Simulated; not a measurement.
# HfPbO3: the cost of one run

Method: DFT PBE, scalar-relativistic, plane waves, PAW.

1 further run of the same task is left out (it didn't finish).

### 1 The system as given

Symmetry: Pm-3m, No. 221, cubic system. Conventional cell: a = 4.155 Å, b = 4.155 Å, c = 4.155 Å, α = 90.00°, β = 90.00°, γ = 90.00°. Around Hf (site symmetry m-3m) lie 6 O at 2.08 Å. Around Pb (site symmetry m-3m) lie 12 O at 2.94 Å. O (site symmetry 4/mmm) is surrounded by 2 Hf at 2.08 Å and 4 Pb at 2.94 Å.

Coordinates:

```cif
data_structure
_symmetry_space_group_name_H-M 'P 1'
_symmetry_Int_Tables_number 1
_cell_length_a 4.1555
_cell_length_b 4.1555
_cell_length_c 4.1555
_cell_angle_alpha 90.000
_cell_angle_beta 90.000
_cell_angle_gamma 90.000
_cell_volume 71.76
loop_
_atom_site_label
_atom_site_type_symbol
_atom_site_fract_x
_atom_site_fract_y
_atom_site_fract_z
_atom_site_occupancy
Hf1 Hf 0.50000 0.50000 0.50000 1
Pb1 Pb 0.00000 0.00000 0.00000 1
O1 O 0.00000 0.50000 0.50000 1
O2 O 0.50000 0.00000 0.50000 1
O3 O 0.50000 0.50000 0.00000 1
```

The structure comes from the Materials Project (structure only).

### 2 Quick check of gap, pressure and forces

Contents of input.yaml:

```yaml
crystal:
  lattice:
    - [4.155481, 0.0, 0.0]
    - [0.0, 4.155481, 0.0]
    - [0.0, 0.0, 4.155481]
  atoms:
    - { symbol: Hf, position: [0.5, 0.5, 0.5] }
    - { symbol: Pb, position: [0.0, 0.0, 0.0] }
    - { symbol: O, position: [0.0, 0.5, 0.5] }
    - { symbol: O, position: [0.5, 0.0, 0.5] }
    - { symbol: O, position: [0.5, 0.5, 0.0] }
basis:
  ecutwfc: 420
kpoints:
  mp_grid: { grid: [4, 4, 4] }
hamiltonian:
  xc: pbe
scf:
  occupations: { method: gaussian, width: 0.1 }
output:
  forces: true
  stress: true
  eigenvalues: true
```

The run is started by

```bash
$ dft run input.yaml --threads 1 --pin off --max-ram 1228MiB --backend cpu --events-out ev --progress --plain --runs-dir out
```

Q: Estimate wall time and peak memory on 1 thread of an Arm CPU, shared host.

About 2.3 s, with a peak of 0.33 GiB.
